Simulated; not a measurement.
# ReCCl4: what a guessed cell relaxes into, part 2 of 2

Where does this trial cell of ReCCl4 go when cell and atoms are let free?

DFT PBE, scalar-relativistic, plane waves, PAW.

## Step 3: Full relaxation

input.yaml

```yaml
crystal:
  lattice:
    - [0.0, 4.05208211, 4.05208211]
    - [4.05208211, 0.0, 4.05208211]
    - [4.05208211, 4.05208211, 0.0]
  atoms:
    - { symbol: Re, position: [0.25, 0.25, 0.25], spin: 4.74 }
    - { symbol: C, position: [0.0, 0.0, 0.0], spin: -1.72 }
    - { symbol: Cl, position: [0.62443975, 0.12668075, 0.62443975] }
    - { symbol: Cl, position: [0.62443975, 0.62443975, 0.12668075] }
    - { symbol: Cl, position: [0.62443975, 0.62443975, 0.62443975] }
    - { symbol: Cl, position: [0.12668075, 0.62443975, 0.62443975] }
basis:
  ecutwfc: 420
kpoints:
  mp_grid: { grid: [8, 8, 8] }
hamiltonian:
  xc: pbe
scf:
  occupations: { method: gaussian, width: 0.1 }
output:
  forces: true
  stress: true
  eigenvalues: true
  populations: true
magnetization:
  spin_polarized: true
relax:
  adjacent_minimum: "off"
  f_tol: 0.01
  max_steps: 80
  cell: { stress_tol: 0.05 }
```

Started as:

```bash
$ dft run input.yaml --threads 1 --pin off --max-ram 2560MiB --backend cpu --events-out ev --progress --plain --runs-dir out
```

The log of the run:

```text
Warning: RAYON_NUM_THREADS=1 ignored (pool sized by the plan → 1); use --threads N
Engine: dft, x86_64-unknown-linux-gnu
Pseudopotentials: kind: paw
Pseudopotential: Re, paw, valence charge 15, recommended cutoff 420 eV (normal), Re.paw
Pseudopotential: C, paw, valence charge 4, recommended cutoff 420 eV (normal), C.paw
Pseudopotential: Cl, paw, valence charge 7, recommended cutoff 420 eV (normal), Cl.paw
Functional definition: PBE
  parameter kappa = 0.804
  parameter beta = 0.06672455060314922
  exchange = pbe_x(kappa = kappa, mu = beta*pi^2/3)
  correlation = pbe_c(beta = beta)
Crystal: 6 atoms, lattice volume = 133.065 Å³
Basis set: ecut = 420 eV, 2637 PW (Γ), exchange–correlation on 80×80×80 points (8 copies of the dense FFT grid, shifted against one another)
Bands: 33, of which v1, the nominal top of the filled ones, is band 24 counted from 1 (23 counted from 0)
Symmetry: 24 space group operations
Space group: F-43m (ITA 216), of the structure as read, at distance tolerance 5.1e-5 Å
Magnetic group: BNS 216.74 (UNI 1576), of the structure as read, at distance tolerance 5.1e-5 Å
k-points: 29 of 512 (time reversal used)
Non-local potential: Re, projectors of the file, l = 0: 3, l = 1: 2, l = 2: 2, l = 3: 1
Non-local potential: C, projectors of the file, l = 0: 2, l = 1: 2, l = 2: 1
Non-local potential: Cl, projectors of the file, l = 0: 2, l = 1: 2, l = 2: 2
PAW form: soft (Blöchl's): semilocal exchange-correlation on the pseudo side does not see the compensation charge
PAW one-centre angular grid: Re, 590 points (default); XC on 64 Gauss nodes
PAW one-centre angular grid: C, 110 points (default); XC on 64 Gauss nodes
PAW one-centre angular grid: Cl, 110 points (default); XC on 64 Gauss nodes
Starting moments: Σ|m| = 6.46 μB on 2 of 6 sites
Initial wavefunctions: pseudopotential atomic-orbital guess
Functional: x = pbe(κ = 0.804, μ = 0.2195149727645171), c = pbe(β = 0.06672455060314922)
SCF iter   1: F=—  HF=-15422.765495 eV  |F-HF|=—  |Δ(HF+E_count)|=         —  Δρ=2.67e-2 (↑2.67e-2 ↓2.26e-2)  dr2=6.59e0  dr2_m=2.46e-2  M=3.172 μB ∫|m|=6.461 μB  β_m=0.30  ethr=3.10e-3  ⟨swp⟩=7.2  Hψ=7693  notcnv=0
Mixer restart at iter 1: flushing history
preconditioner: auto → Kerker (q_TF=auto, 2.294 Å⁻¹)  [metal: Δε(μ)=0.043 eV  Ē_g=7.785 eV  σ=0.100 eV  W_gap=0.23  n_scr=26 (ndim 8)  ℏωp=20.1 eV  f_vac=0.000  D(μ)=7.18/eV (n_scr^D=64)]
spin=Collinear: Kerker preconditioning applied to the charge; magnetization (m = ρ↑ − ρ↓) channel mixes plain (no charge-response kernel on spin).
SCF iter   2: F=—  HF=-15422.467578 eV  |F-HF|=—  |Δ(HF+E_count)|=   2.98e-1  Δρ=1.51e-2 (↑1.51e-2 ↓1.14e-2)  dr2=1.75e0  dr2_m=9.55e-3  M=3.040 μB ∫|m|=6.406 μB  β_m=0.46  ethr=3.10e-3  ⟨swp⟩=2.1  Hψ=2979  notcnv=0  defer=147
SCF iter   3: F=—  HF=-15422.316955 eV  |F-HF|=—  |Δ(HF+E_count)|=   1.51e-1  Δρ=3.99e-3 (↑3.92e-3 ↓3.99e-3)  dr2=5.68e-2  dr2_m=4.51e-3  M=2.879 μB ∫|m|=6.485 μB  β_m=0.70  ethr=3.10e-3  ⟨swp⟩=2.0  Hψ=2540  notcnv=0  defer=147
SCF iter   4: F=—  HF=-15422.341206 eV  |F-HF|=—  |Δ(HF+E_count)|=         —  Δρ=3.66e-3 (↑1.69e-3 ↓3.66e-3)  dr2=3.00e-2  dr2_m=6.17e-3  M=2.673 μB ∫|m|=6.731 μB  β_m=0.70  ethr=1.21e-4  ⟨swp⟩=2.6  Hψ=3626  notcnv=0  defer=143
Mixer restart at iter 4: flushing history
SCF iter   5: F=—  HF=-15422.351829 eV  |F-HF|=—  |Δ(HF+E_count)|=   1.06e-2  Δρ=1.73e-3 (↑1.23e-3 ↓1.73e-3)  dr2=7.97e-3  dr2_m=2.11e-3  M=2.602 μB ∫|m|=6.822 μB  β_m=0.85  ethr=6.39e-5  ⟨swp⟩=2.0  Hψ=3112  notcnv=0  defer=143
SCF iter   6: F=—  HF=-15422.357798 eV  |F-HF|=—  |Δ(HF+E_count)|=         —  Δρ=2.73e-3 (↑2.06e-3 ↓2.73e-3)  dr2=3.27e-3  dr2_m=6.63e-3  M=2.402 μB ∫|m|=7.053 μB  β_m=0.85  ethr=1.70e-5  ⟨swp⟩=2.0  Hψ=2995  notcnv=0  defer=143
Mixer restart at iter 6: flushing history
SCF iter   7: F=—  HF=-15422.359240 eV  |F-HF|=—  |Δ(HF+E_count)|=   1.44e-3  Δρ=1.46e-3 (↑1.07e-3 ↓1.46e-3)  dr2=1.96e-3  dr2_m=1.85e-3  M=2.346 μB ∫|m|=7.117 μB  β_m=0.92  ethr=6.95e-6  ⟨swp⟩=2.0  Hψ=3057  notcnv=0  defer=143
SCF iter   8: F=—  HF=-15422.358073 eV  |F-HF|=—  |Δ(HF+E_count)|=   1.17e-3  Δρ=9.33e-4 (↑2.69e-4 ↓9.33e-4)  dr2=1.33e-3  dr2_m=3.31e-4  M=2.265 μB ∫|m|=7.198 μB  β_m=0.96  ethr=4.17e-6  ⟨swp⟩=2.0  Hψ=3086  notcnv=0  defer=143
SCF iter   9: F=—  HF=-15422.358980 eV  |F-HF|=—  |Δ(HF+E_count)|=   9.07e-4  Δρ=4.48e-4 (↑1.38e-4 ↓4.48e-4)  dr2=5.72e-4  dr2_m=6.82e-5  M=2.265 μB ∫|m|=7.197 μB  β_m=0.98  ethr=2.82e-6  ⟨swp⟩=2.0  Hψ=2650  notcnv=0  defer=143
SCF iter  10: F=—  HF=-15422.359033 eV  |F-HF|=—  |Δ(HF+E_count)|=   5.35e-5  Δρ=5.76e-5 (↑3.00e-5 ↓5.76e-5)  dr2=9.86e-6  dr2_m=1.44e-6  M=2.264 μB ∫|m|=7.199 μB  β_m=0.99  ethr=1.22e-6  ⟨swp⟩=2.0  Hψ=2343  notcnv=0  defer=143
SCF iter  11: F=—  HF=-15422.359028 eV  |F-HF|=—  |Δ(HF+E_count)|=   5.07e-6  Δρ=1.77e-5 (↑4.04e-6 ↓1.77e-5)  dr2=1.19e-6  dr2_m=8.96e-8  M=2.263 μB ∫|m|=7.200 μB  β_m=1.00  ethr=2.10e-8  ⟨swp⟩=2.2  Hψ=2612  notcnv=0  defer=143
SCF iter  12: F=—  HF=-15422.359028 eV  |F-HF|=—  |Δ(HF+E_count)|=   1.04e-7  Δρ=9.18e-6 (↑2.43e-6 ↓9.18e-6)  dr2=2.71e-7  dr2_m=3.11e-8  M=2.263 μB ∫|m|=7.200 μB  β_m=1.00  ethr=2.53e-9  ⟨swp⟩=1.9  Hψ=2449  notcnv=0  defer=143
SCF iter  13: F=—  HF=-15422.359028 eV  |F-HF|=—  |Δ(HF+E_count)|=   2.64e-9  Δρ=1.46e-6 (↑7.58e-7 ↓1.46e-6)  dr2=1.11e-8  dr2_m=6.24e-10  M=2.263 μB ∫|m|=7.200 μB  β_m=1.00  ethr=5.76e-10  ⟨swp⟩=1.5  Hψ=1988  notcnv=0  defer=143
SCF iter  14: F=-15422.359028 eV  HF=-15422.359028 eV  |F-HF|=1.71e-10  |Δ(HF+E_count)|=   1.67e-9  Δρ=2.46e-7 (↑1.86e-7 ↓2.46e-7)  dr2=2.13e-10  dr2_m=1.93e-11  M=2.263 μB ∫|m|=7.200 μB  ethr=2.37e-11  ⟨swp⟩=7.2  Hψ=6828  notcnv=0
SCF 1 converged in 14 iterations: F = -15422.359028 eV  dr2 = 2.13e-10
relax step   1: F+E_penalty+E_count = -15422.35902843 eV  Δ(F+E_penalty+E_count) = +0.000e0 eV  max|allowed force component| = 8.727e-3 eV/Å  Δτ_max = 0.0000 Å  P = -0.521 GPa  Ω = 133.065 Å³  (14 SCF iters, dr2 threshold 1.00e-7 eV, accepted)
[... 15 lines left out ...]
relax step   2: F+E_penalty+E_count = -15422.36356601 eV  Δ(F+E_penalty+E_count) = -4.538e-3 eV  max|allowed force component| = 6.508e-3 eV/Å  Δτ_max = 0.0024 Å  P = -0.166 GPa  Ω = 131.223 Å³  energy of the carried Pulay correction = +5.406e-4 eV  (7 SCF iters, dr2 threshold 6.00e-7 eV, accepted)
[... 13 lines left out ...]
relax step   3: F+E_penalty+E_count = -15422.36417738 eV  Δ(F+E_penalty+E_count) = -6.114e-4 eV  max|allowed force component| = 1.366e-2 eV/Å  Δτ_max = 0.0025 Å  P = +0.028 GPa  Ω = 130.307 Å³  energy of the carried Pulay correction = +8.121e-4 eV  (8 SCF iters, dr2 threshold 6.92e-8 eV, accepted)
[... 12 lines left out ...]
relax step   4: F+E_penalty+E_count = -15422.36424032 eV  Δ(F+E_penalty+E_count) = -6.294e-5 eV  max|allowed force component| = 2.433e-3 eV/Å  Δτ_max = 0.0021 Å  P = +0.006 GPa  Ω = 130.392 Å³  energy of the carried Pulay correction = +7.868e-4 eV  (7 SCF iters, dr2 threshold 1.17e-8 eV, accepted)
[... 14 lines left out ...]
relax step   5: F+E_penalty+E_count = -15422.36350781 eV  Δ(F+E_penalty+E_count) = +7.325e-4 eV  max|allowed force component| = 2.430e-3 eV/Å  Δτ_max = 0.0000 Å  P = +0.002 GPa  Ω = 130.392 Å³  stress off target by 1.53e-3 GPa  SCF on the basis re-selected at this cell (its energy is not comparable with the rows above)  (9 SCF iters)
basis re-selected at this cell: Δ(F+E_penalty+E_count) = +7.325e-4 eV, ΔP = -0.005 GPa vs the last step (what re-selecting the basis moved, of the pressure what is left beyond the Pulay correction that the steps carried, after the strain that the cell walked since its last selection, with what the two solves' SCF thresholds leave and, on support functions, any second-order correction that the steps lacked; it is no measure of the basis error at this ecutwfc). This SCF's stress stands 1.53e-3 GPa from its target on what of the cell is left free (relax.cell.stress_tol is 5.00e-2 GPa) and its largest allowed force component is 2.43e-3 eV/Å (relax.f_tol is 1.00e-2 eV/Å): within both
SCF converged after 9 iterations
Magnetization: 2.3035 μB (24.6518 up, 22.3482 down)
Absolute magnetization: 7.0687 μB (∫|ρ↑−ρ↓|, with the PAW one-centre terms)
Spin contamination: 2.4426 ħ² per cell (⟨S²⟩ above its minimum at these occupations)
Per-site moments (μB) at R_I (Å): [(4.271408811416621, 1.3761590961187353), (-1.5300800822680072, 1.3770031581399322), (-0.17663152994937423, 1.1699915564847503), (-0.17663152994937417, 1.1699915564847503), (-0.17663152994937406, 1.1699915564847503), (-0.1766315299493741, 1.1699915564847503)]
Free energy (F): -15422.363508 eV
Harris-Foulkes:  -15422.363508 eV  (|F-HF|=7.28e-12)
Internal energy: -15422.319639 eV  (E = F + TS)
E sigma→0 (E₀):  -15422.341573 eV
Entropy (-TS):   -0.043869 eV (-7.311 meV/atom)
Fermi energy:    5.227112 eV
--- Per-component energies (eV) ---
  E_band       = -364.300765
  E_kinetic    = 1243.484694
  E_local      = -2419.061446  (includes V_loc(G=0)·N_el)
  E_nonlocal   = 201.959916
  E_hartree    = 787.747163
  E_xc         = -865.163849
  E_vxc        = -831.667373  (∫ρ·V_xc dr)
  E_paw        = -11393.729174  (= ΣΔE_a)
  E_vpaw       = -134.511236  (= ΣTr[D̂ρ^β])
  E_aug_tail   = 0.000303  (compensation charges beyond the density's cutoff)
  E_ewald      = -2977.557246
  E_smearing   = -0.043869  (= −TS)
  E_closure    = -0.000000  (closes the sum)
  Σ components = -15422.363508   (vs F -15422.363508, Δ=0.00e0)
--- Forces (eV/Å), atoms counted from 1 ---
  atom   1  Re    -0.00000000     0.00000000     0.00000000
  atom   2  C     -0.00000000     0.00000000     0.00000000
  atom   3  Cl     0.00243025    -0.00243025     0.00243025
  atom   4  Cl     0.00243025     0.00243025    -0.00243025
  atom   5  Cl    -0.00243025    -0.00243025    -0.00243025
  atom   6  Cl    -0.00243025     0.00243025     0.00243025
  max |Σ_I F_I| component: 6.59e-17 eV/Å
--- Stress (GPa, compression-positive) ---
        0.001534       0.000000       0.000000
        0.000000       0.001534      -0.000000
        0.000000      -0.000000       0.001534
  P = ⅓ Tr σ = 0.0015 GPa (0.015 kbar)
--- Band table (eV; the first three rows and the last of 58) ---
  k-point 0 ↑: bands = ["-75.6572", "-37.8034", "-37.8034", "-37.8034", "-10.7193", "-8.5554", "-8.5554", "-8.5554", "-1.3900", "-0.8550", "0.6338", "0.6338", "0.6338", "1.3515", "1.3515", "3.8517", "3.8517", "3.8517", "4.4398", "4.4398", "4.5331", "4.8976", "4.8976", "4.8976", "5.7772", "5.7772", "5.7772", "6.8538", "6.8538", "6.8538", "11.2955", "11.2955", "11.2955"]
[... 3 lines left out ...]
--- Relaxed structure (4 steps of the walk, 4 accepted, 1 SCFs on fresh bases) ---
  F+E_penalty+E_count = -15422.36350781 eV   max|allowed force component| = 2.430e-3 eV/Å   (the final SCF, on the basis selected at the relaxed cell)
  cell:  # Å, volume = 130.3925 Å³
    - [2.140056253816149e-33, 4.024768023056644, 4.024768023056644]
    - [4.024768023056644, -1.0827665569903124e-33, 4.024768023056644]
    - [4.024768023056644, 4.024768023056644, -1.2076031717962549e-32]
  atoms:
    - { symbol: Re, position: [0.25, 0.25, 0.25] }
    - { symbol: C, position: [4.941966329953028e-33, 8.918889458576958e-21, -1.7837778917168307e-20] }
    - { symbol: Cl, position: [0.6245784524620482, 0.12626464261385562, 0.6245784524620484] }
    - { symbol: Cl, position: [0.6245784524620482, 0.6245784524620482, 0.12626464261385562] }
    - { symbol: Cl, position: [0.6245784524620482, 0.6245784524620482, 0.6245784524620482] }
    - { symbol: Cl, position: [0.12626464261385562, 0.6245784524620482, 0.6245784524620484] }
--- Löwdin populations: 6 sites ---
  site symbol       q [e]    m [muB]
     0     Re     13.9964     4.7266
     1      C      4.2063    -1.7261
     2     Cl      7.1527    -0.1805
     3     Cl      7.1527    -0.1805
     4     Cl      7.1527    -0.1805
     5     Cl      7.1527    -0.1805
  spilling = 0.003964 (of n_electrons = 47.000000)
```

It took 99 s on 1 thread of Intel Xeon at 2.80GHz (Skylake/Cascade Lake), shared host; peak memory 0.6 GiB.

Step by step:

```
step  E - E(step 1) (eV/cell)  largest force component (eV/Å)  pressure (GPa)  volume (Å³)
   1                   0.0000                          0.0087           -0.52       133.07
   2                  -0.0045                          0.0065           -0.17       131.22
   3                  -0.0051                          0.0137            0.03       130.31
   4                  -0.0052                          0.0024            0.01       130.39
   5                  -0.0045                          0.0024            0.00       130.39
```

Step 1 is the start. Step 5 repeats the geometry before it on a plane-wave basis chosen anew for that cell, so its energy need not be comparable with the rows above.

Lengths and angles in the start's conventional setting:

|  | before | after | change |
| --- | --- | --- | --- |
| a (Å) | 8.104 | 8.050 | -0.7 % |
| b (Å) | 8.104 | 8.050 | -0.7 % |
| c (Å) | 8.104 | 8.050 | -0.7 % |
| volume (Å³/atom) | 22.18 | 21.73 | -2.0 % |
| shortest distance (Å) | 2.852 | 2.836 | -0.6 % |
| space group (0.01 Å) | F-43m | F-43m | same |

Forces and stress were held to the start's 24 operations: a distortion of lower symmetry was not tested.

Per atom:

| atom | moment in the atom's sphere (μB) | Löwdin electrons |
| --- | --- | --- |
| Re1 | 4.27 | 14.00 |
| C2 | -1.53 | 4.21 |
| Cl3 | -0.18 | 7.15 |
| Cl4 | -0.18 | 7.15 |
| Cl5 | -0.18 | 7.15 |
| Cl6 | -0.18 | 7.15 |

The Löwdin counts miss 0.19 of the 47 electrons, which the atomic orbitals do not span, so they are no charges.

## Step 4: Results

The summary covers parts 1 to 2. Changes of volume or cell count from the first structure of part 1.

```
                                                              quantity                                                                      value
                                symmetry at the end (tolerance 0.05 Å)                                                space group F-43m (No. 216)
                                                     conventional cell  a = 8.050 Å, b = 8.050 Å, c = 8.050 Å, α = 90.00°, β = 90.00°, γ = 90.00°
                                                                volume                                                              21.73 Å³/atom
energy over the elements (uncorrected; H, N, O, F and Cl as molecules)                                                              +2.41 eV/atom
                                                       gap on the mesh                                                               none (metal)
                                                          total moment                                                               2.30 μB/cell
```

**Reading.** The space group F-43m (No. 216) is kept, and the volume per atom shrinks by 2.0 % from the first guess. The formation energy is positive, so the separate elements lie lower. No finished test with a distortion of lower symmetry is shown, so the end may be a saddle point. Spin-orbit coupling is left out for Re. Other magnetic orders were not searched.
